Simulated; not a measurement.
# Ga₂PH (singlet): inputs that go wrong at a displaced geometry (v1)

2 inputs are run for Ga₂PH (singlet) as typed; the log has to tell whether the result can be used and what must change.

The runs use an electronic-structure code, Gaussian basis; the settings change from run to run.

16 further runs of the same task are left out: 7 that didn't finish, 9 set aside as unsound or not needed. Runs told in other sessions of the task aren't counted.

**1. The geometry**

The geometry is a PBE0/def2-TZVP stationary point (not a proven minimum) with its atoms shifted at random (size 0.040 Å). No spin-orbit coupling is included. The filled d shell of Ga may be among the frozen orbitals whatever the setting's name suggests.

4 atoms, charge 0, spin multiplicity 1.

Atoms are counted from 1 here; the program's logs count them from 0.

Bond lengths: Ga1–P3 2.400 Å, Ga2–P3 2.024 Å, Ga2–H4 1.556 Å. Angles: P3–Ga2–H4 176.8°, Ga1–P3–Ga2 97.4°.

**2. Attempt 1**

Input file in.yaml:

```yaml
crystal:
  periodic: [false, false, false]
  atoms:
    - {symbol: Ga, position_ang: [-0.007850, 0.264966, 1.725842]}
    - {symbol: Ga, position_ang: [-0.008683, 0.245645, -1.605696]}
    - {symbol: P, position_ang: [0.039281, -1.191349, -0.180670]}
    - {symbol: H, position_ang: [-0.063496, 1.288991, -2.758976]}
basis:
  gaussian: {orbitals: cc-pVDZ}
magnetization: {spin_polarized: false, initial_magnetization: 1}
hamiltonian: {xc: hf}
scf: {lower_state_search: light}
output: {orbitals: {seedname: orbitals}}
```

On the command line:

```sh
> dft run in.yaml --threads 1 --pin off --events-out ev --progress --plain --max-ram 2393MiB
```

Standard output:

```text
Error: a molecule whose nuclei and cores have a total charge of 78 cannot have a net charge of 0 together with 1 unpaired electrons
```

It took 0.03 s on 1 thread of Arm Neoverse V1, shared host.

Diagnosis: The run was refused. The number of unpaired electrons doesn't fit the electron count. Cure: make charge and initial_magnetization agree.

**3. Attempt 2**

Input file in.yaml:

```yaml
crystal:
  periodic: [false, false, false]
  atoms:
    - {symbol: Ga, position_ang: [-0.007850, 0.264966, 1.725842]}
    - {symbol: Ga, position_ang: [-0.008683, 0.245645, -1.605696]}
    - {symbol: P, position_ang: [0.039281, -1.191349, -0.180670]}
    - {symbol: H, position_ang: [-0.063496, 1.288991, -2.758976]}
basis:
  gaussian: {orbitals: STO-3G}
correlation: {method: fic_mrcisd_q, electrons: valence, active_space: {window: {electrons: 3, orbitals: 2}}}
accuracy: high
```

Same command.

Standard output:

```text
Functional definition: HF
  name "HF"
  cite "Fock, Z. Phys. 61, 126 (1930) doi:10.1007/BF01340294"
  parent pbe
  exchange = exact_x
  correlation = 0
669 factors; integrals over basis functions are off by at most 1.0e-8 eV
mean field evaluation 1: about -112631.3173 eV, gradient 1.7e1 eV
mean field evaluation 2: about -112631.3598 eV, gradient 1.7e1 eV
mean field evaluation 4: about -112632.9718 eV, gradient 3.1e0 eV
mean field evaluation 8: about -112633.1672 eV, gradient 9.6e-1 eV
mean field evaluation 16: about -112633.5999 eV, gradient 1.6e-2 eV
mean field evaluation 32: about -112633.5962 eV, gradient 4.6e-1 eV
mean field evaluation 64: about -112633.5900 eV, gradient 3.2e-1 eV
mean field evaluation 96: about -112628.6159 eV, gradient 1.4e1 eV
mean field -112633.59908551 eV, -4139.2084205971 hartree, gradient 2.8e-8 eV, S^2 0.000000; 8 other end points of the search recorded, 0 dependent functions left out; unrestricted orbitals would lower it
reference -112633.59908551 eV, -4139.2084205971 hartree; 39, 39 occupied and 7, 7 virtual orbitals, 669 factors
Error: 3 electrons in 2 orbitals form no window around the highest filled level of the reference
```

Run time: 4.2 s. Hardware: 1 thread of Arm Neoverse V1, shared host.

**Diagnosis.** The run stopped with an error. The active window can't be built from these electrons and orbitals. Fix: choose counts that fit the spin, the electrons and the basis.

**4. How the runs ended**

```csv
attempt,level,ended,cause,time
1,HF (ROHF)/cc-pVDZ,refused,the number of unpaired electrons doesn't fit the electron count,0.03 s
2,"MRCISD+Q(3,2)/STO-3G",stopped by an error,the active window can't be built from these electrons and orbitals,4.2 s
```

1 refused, 1 stopped by an error.
